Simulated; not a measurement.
# GeH₄S₂Si: single points with varied inputs

How do the results and run time of GeH₄S₂Si respond when the settings are drawn wide?

The runs use an electronic-structure code, Gaussian basis; the settings change from run to run.

### Step 1. The relaxed structure

An earlier PBE0-D4 in a triple-zeta def2 set relaxation fixed the geometry.

8 atoms, charge 0, spin multiplicity 1.

Atoms are counted from 1 here; the program's logs count them from 0.

Bond lengths: Si1–Ge2 2.369 Å, Si1–H5 1.485 Å, Si1–H6 1.485 Å, Si1–H7 1.481 Å, Ge2–S3 2.202 Å, Ge2–S4 2.202 Å, Ge2–H8 1.534 Å, S3–S4 2.136 Å. Angles: Ge2–Si1–H5 109.3°, Ge2–Si1–H6 109.3°, Ge2–Si1–H7 106.4°, H5–Si1–H6 109.4°, H5–Si1–H7 111.2°, H6–Si1–H7 111.2°, Si1–Ge2–S3 114.6°, Si1–Ge2–S4 114.6°, Si1–Ge2–H8 123.3°, S3–Ge2–S4 58.0°, S3–Ge2–H8 114.5°, S4–Ge2–H8 114.4°, Ge2–S3–S4 61.0°, Ge2–S4–S3 61.0°.

Coordinates:

| atom | x (Å) | y (Å) | z (Å) |
| --- | --- | --- | --- |
| Si1 | -0.6864 | 1.0640 | -0.4993 |
| Ge2 | 0.1044 | -0.9782 | 0.4044 |
| S3 | 1.9409 | -0.7985 | 1.6066 |
| S4 | 2.0669 | -1.6220 | -0.3601 |
| H5 | -1.4483 | 0.7888 | -1.7439 |
| H6 | -1.5759 | 1.7264 | 0.4882 |
| H7 | 0.5112 | 1.8890 | -0.7774 |
| H8 | -0.8206 | -2.1267 | 0.8258 |

### Step 2. SVWN5/aug-pcseg-2

Options: charge +1, multiplicity 2, high accuracy, the search for lower states set to light.

The input, in.yaml:

```yaml
crystal:
  periodic: [false, false, false]
  atoms:
    - {symbol: Si, position_ang: [-0.686397, 1.064041, -0.499337]}
    - {symbol: Ge, position_ang: [0.104359, -0.978164, 0.404391]}
    - {symbol: S, position_ang: [1.940902, -0.798548, 1.606630]}
    - {symbol: S, position_ang: [2.066899, -1.621959, -0.360056]}
    - {symbol: H, position_ang: [-1.448287, 0.788813, -1.743913]}
    - {symbol: H, position_ang: [-1.575854, 1.726395, 0.488235]}
    - {symbol: H, position_ang: [0.511209, 1.889029, -0.777422]}
    - {symbol: H, position_ang: [-0.820631, -2.126707, 0.825772]}
basis:
  gaussian: {orbitals: aug-pcseg-2}
total_charge: 1
magnetization: {spin_polarized: true, initial_magnetization: 1}
hamiltonian: {xc: {name: SVWN5}}
accuracy: high
scf: {lower_state_search: light}
output: {forces: true}
```

Run with:

```
$ dft run in.yaml --threads 4 --pin off --events-out ev --progress --plain --max-ram 10444MiB
```

Standard output:

```text
Functional definition: SVWN5
  name "SVWN5"
  cite "Dirac, Proc. Camb. Phil. Soc. 26, 376 (1930) doi:10.1017/S0305004100016108"
  cite "Slater, Phys. Rev. 81, 385 (1951) doi:10.1103/PhysRev.81.385"
  cite "Vosko, Wilk & Nusair, Can. J. Phys. 58, 1200 (1980) doi:10.1139/p80-159"
  exchange = slater_x
  correlation = vwn5_c
4558 factors; integrals over basis functions are off by at most 4.5e-9 eV
mean field evaluation 1: about -85931.9235 eV, gradient 2.6e1 eV
mean field evaluation 2: about -85930.7286 eV, gradient 3.1e1 eV
mean field evaluation 4: about -85935.9195 eV, gradient 2.8e0 eV
mean field evaluation 8: about -85935.9448 eV, gradient 3.3e-1 eV
mean field evaluation 16: about -85935.9455 eV, gradient 3.8e-5 eV
mean field evaluation 32: about -85928.8687 eV, gradient 1.7e1 eV
mean field -85935.94551688 eV, -3158.0877482695 hartree, gradient 1.2e-8 eV, S^2 0.751849; 3 other end points of the search recorded, 0 dependent functions left out
the calculation of the forces begins
reference -85935.94552552 eV, -3158.0877485869 hartree; 41, 40 occupied and 260, 261 virtual orbitals, 4558 factors
Total energy: -85935.94552552 eV, -3158.0877485869 hartree
Atom 0 at    -0.686397     1.064041    -0.499337 Å, force    -0.140936     0.435981    -0.192565 eV/Å
Atom 1 at     0.104359    -0.978164     0.404391 Å, force    -1.937609     0.533469    -0.346613 eV/Å
Atom 2 at     1.940902    -0.798548     1.606630 Å, force     0.895015    -0.783224    -1.317102 eV/Å
Atom 3 at     2.066899    -1.621959    -0.360056 Å, force     0.709766     0.426379     1.569170 eV/Å
Atom 4 at    -1.448287     0.788813    -1.743913 Å, force     0.014047    -0.261449    -0.067178 eV/Å
Atom 5 at    -1.575854     1.726395     0.488235 Å, force    -0.003528    -0.134194     0.234721 eV/Å
Atom 6 at     0.511209     1.889029    -0.777422 Å, force     0.235559    -0.030441     0.026768 eV/Å
Atom 7 at    -0.820631    -2.126707     0.825772 Å, force     0.227686    -0.186521     0.092799 eV/Å
Dipole moment:    -0.034609     0.009215    -0.006073 e Å
```

Run time: 36 s. Hardware: 4 threads of Intel Xeon Platinum 8559C, shared host; peak memory 2.8 GiB.

Largest force 2.039 eV/Å, ⟨S²⟩ 0.752.

### Step 3. B97M-V/ANO-RCC-VTZP

Options: charge +1, multiplicity 2.

in.yaml, as its differences from that of step 2:

```diff
@@ -12,8 +12,6 @@
 basis:
-  gaussian: {orbitals: aug-pcseg-2}
+  gaussian: {orbitals: ANO-RCC-VTZP}
 total_charge: 1
 magnetization: {spin_polarized: true, initial_magnetization: 1}
-hamiltonian: {xc: {name: SVWN5}}
-accuracy: high
-scf: {lower_state_search: light}
+hamiltonian: {xc: {name: B97M-V}}
 output: {forces: true}
```

The command is unchanged.

Standard output:

```text
Functional definition: B97M-V
  name "B97M-V"
  cite "Mardirossian & Head-Gordon, J. Chem. Phys. 142, 074111 (2015) doi:10.1063/1.4907719"
  cite "Becke, J. Chem. Phys. 107, 8554 (1997) doi:10.1063/1.475007"
  cite "Vydrov & Van Voorhis, J. Chem. Phys. 133, 244103 (2010) doi:10.1063/1.3521275"
  # Of w^i u^j: cxij and so on, Table III.
  parameter cx00 = 1.000
  parameter cx01 = 1.308
  parameter cx02 = 1.901
  parameter cx10 = 0.416
  parameter cx11 = 3.070
  parameter css00 = 1.000
  parameter css02 = -1.855
  parameter css10 = -5.668
  parameter css32 = -20.497
  parameter css42 = -20.364
  parameter cos00 = 1.000
  parameter cos01 = 1.573
  parameter cos03 = -6.298
  parameter cos10 = 2.535
  parameter cos32 = -6.427
  parameter b = 6.0
  parameter c = 0.01
  gx(w, u) = cx00 + cx01*u + cx02*u^2 + (cx10 + cx11*u)*w
  gss(w, u) = css00 + css02*u^2 + css10*w + (css32*w^3 + css42*w^4)*u^2
  gos(w, u) = cos00 + cos01*u + cos03*u^3 + cos10*w + cos32*w^3*u^2
  exchange = spin_sum(e_x_unif_s*gx(b97_w, b97_u_x))
  correlation = spin_sum(e_c_pw_mod_same_spin*gss(b97_w, b97_u_same))
      + integral(e_c_pw_mod_opposite_spin*gos(b97_w_opposite, b97_u_opposite)) + vv10(b, c)
1688 factors; their error is unknown
mean field evaluation 1: about -86771.6976 eV, gradient 1.8e1 eV
mean field evaluation 2: about -86771.9579 eV, gradient 1.9e1 eV
mean field evaluation 4: about -86773.8655 eV, gradient 9.8e-1 eV
mean field evaluation 8: about -86773.8697 eV, gradient 1.9e-1 eV
mean field evaluation 16: about -86773.7845 eV, gradient 2.5e-4 eV
mean field -86773.78449226 eV, -3188.8777627070 hartree, gradient 1.0e-5 eV, S^2 0.754684; 1 other end points of the search recorded, 0 dependent functions left out
the calculation of the forces begins
reference -86773.78457620 eV, -3188.8777657917 hartree; 41, 40 occupied and 160, 161 virtual orbitals, 1688 factors
Total energy: -86773.78457620 eV, -3188.8777657917 hartree
Relativity: scalar
Atom 0 at    -0.686397     1.064041    -0.499337 Å, force    -0.340465     0.808225    -0.360895 eV/Å
Atom 1 at     0.104359    -0.978164     0.404391 Å, force    -2.119774     0.157016    -0.200845 eV/Å
Atom 2 at     1.940902    -0.798548     1.606630 Å, force     0.969344    -0.845913    -1.419234 eV/Å
Atom 3 at     2.066899    -1.621959    -0.360056 Å, force     0.769480     0.458172     1.692814 eV/Å
Atom 4 at    -1.448287     0.788813    -1.743913 Å, force     0.148485    -0.209750     0.143049 eV/Å
Atom 5 at    -1.575854     1.726395     0.488235 Å, force     0.152574    -0.242274     0.064892 eV/Å
Atom 6 at     0.511209     1.889029    -0.777422 Å, force     0.037367    -0.172409     0.075154 eV/Å
Atom 7 at    -0.820631    -2.126707     0.825772 Å, force     0.382988     0.046932     0.005063 eV/Å
Dipole moment:    -0.015161    -0.020816     0.007641 e Å
```

It took 22 s on 4 threads of Intel Xeon Platinum 8559C, shared host; peak memory 0.75 GiB.

Largest force 2.135 eV/Å, ⟨S²⟩ 0.755.

### Step 4. HF/6-31G

Options: high accuracy.

in.yaml, as its differences from that of step 3:

```diff
@@ -12,6 +12,5 @@
 basis:
-  gaussian: {orbitals: ANO-RCC-VTZP}
-total_charge: 1
-magnetization: {spin_polarized: true, initial_magnetization: 1}
-hamiltonian: {xc: {name: B97M-V}}
+  gaussian: {orbitals: 6-31G}
+hamiltonian: {xc: {name: HF}}
+accuracy: high
 output: {forces: true}
```

Launched as before.

Standard output:

```text
Functional definition: HF
  name "HF"
  cite "Fock, Z. Phys. 61, 126 (1930) doi:10.1007/BF01340294"
  parent pbe
  exchange = exact_x
  correlation = 0
1640 factors; integrals over basis functions are off by at most 6.4e-9 eV
mean field evaluation 1: about -86018.3769 eV, gradient 1.6e1 eV
mean field evaluation 2: about -86018.5353 eV, gradient 1.7e1 eV
mean field evaluation 4: about -86019.8746 eV, gradient 2.4e0 eV
mean field evaluation 8: about -86019.8924 eV, gradient 1.3e-1 eV
mean field -86019.89262820 eV, -3161.1727477091 hartree, gradient 6.2e-8 eV, S^2 0.000000; 0 other end points of the search recorded, 0 dependent functions left out
the calculation of the forces begins
reference -86019.89262820 eV, -3161.1727477091 hartree; 41, 41 occupied and 35, 35 virtual orbitals, 1640 factors
Total energy: -86019.89262820 eV, -3161.1727477091 hartree
Atom 0 at    -0.686397     1.064041    -0.499337 Å, force    -0.160309     0.253296    -0.116096 eV/Å
Atom 1 at     0.104359    -0.978164     0.404391 Å, force    -2.385196    -0.077026    -0.120575 eV/Å
Atom 2 at     1.940902    -0.798548     1.606630 Å, force     0.999883     1.193040     3.487589 eV/Å
Atom 3 at     2.066899    -1.621959    -0.360056 Å, force     1.425451    -1.591802    -3.165479 eV/Å
Atom 4 at    -1.448287     0.788813    -1.743913 Å, force    -0.022052    -0.024146    -0.065516 eV/Å
Atom 5 at    -1.575854     1.726395     0.488235 Å, force    -0.029693     0.028745     0.060153 eV/Å
Atom 6 at     0.511209     1.889029    -0.777422 Å, force     0.026050     0.051025    -0.019821 eV/Å
Atom 7 at    -0.820631    -2.126707     0.825772 Å, force     0.145866     0.166868    -0.060255 eV/Å
Dipole moment:    -0.970530     0.289424    -0.183325 e Å
```

Run time: 2.2 s. Hardware: 4 threads of Intel Xeon Platinum 8559C, shared host.

Largest force 3.819 eV/Å, dipole 4.94 D.

### Step 5. CAM-B3LYP/6-31G

This run has high accuracy.

in.yaml, as its differences from that of step 4:

```diff
@@ -13,4 +13,3 @@
   gaussian: {orbitals: 6-31G}
-hamiltonian: {xc: {name: HF}}
+hamiltonian: {xc: {name: CAM-B3LYP}}
 accuracy: high
-output: {forces: true}
```

Same command.

Standard output:

```text
Functional definition: CAM-B3LYP
  name "CAM-B3LYP"
  cite "Yanai, Tew & Handy, Chem. Phys. Lett. 393, 51 (2004) doi:10.1016/j.cplett.2004.06.011"
  cite "Iikura, Tsuneda, Yanai & Hirao, J. Chem. Phys. 115, 3540 (2001) doi:10.1063/1.1383587"
  cite "Becke, Phys. Rev. A 38, 3098 (1988) doi:10.1103/PhysRevA.38.3098"
  cite "Lee, Yang & Parr, Phys. Rev. B 37, 785 (1988) doi:10.1103/PhysRevB.37.785"
  cite "Vosko, Wilk & Nusair, Can. J. Phys. 58, 1200 (1980) doi:10.1139/p80-159"
  parameter alpha = 0.19
  parameter beta = 0.46
  parameter omega = 0.33/bohr
  parameter ac = 0.81
  # Exact exchange under (alpha + beta erf(omega r))/r, Becke's under what is left of 1/r.
  exchange = (1 - alpha - beta)*b88_x + beta*b88_x_sr(omega) + alpha*exact_x + beta*exact_x_lr(omega)
  correlation = (1 - ac)*vwn5_c + ac*lyp_c
1640 factors; integrals over basis functions are off by at most 6.4e-9 eV
440 factors; integrals over basis functions are off by at most 2.4e-9 eV
mean field evaluation 1: about -86120.7370 eV, gradient 1.8e1 eV
mean field evaluation 2: about -86120.9790 eV, gradient 1.9e1 eV
mean field evaluation 4: about -86121.7527 eV, gradient 4.2e-1 eV
mean field evaluation 8: about -86121.8607 eV, gradient 7.5e-3 eV
mean field evaluation 16: about -86121.8607 eV, gradient 1.5e-5 eV
mean field -86121.86071158 eV, -3164.9200056566 hartree, gradient 6.4e-8 eV, S^2 0.000000; 0 other end points of the search recorded, 0 dependent functions left out
reference -86121.86073288 eV, -3164.9200064394 hartree; 41, 41 occupied and 35, 35 virtual orbitals, 1640 factors
Total energy: -86121.86073288 eV, -3164.9200064394 hartree
```

Run time: 2.5 s. Hardware: 4 threads of Intel Xeon Platinum 8559C, shared host.

(Part 1 of 2 ends here.)
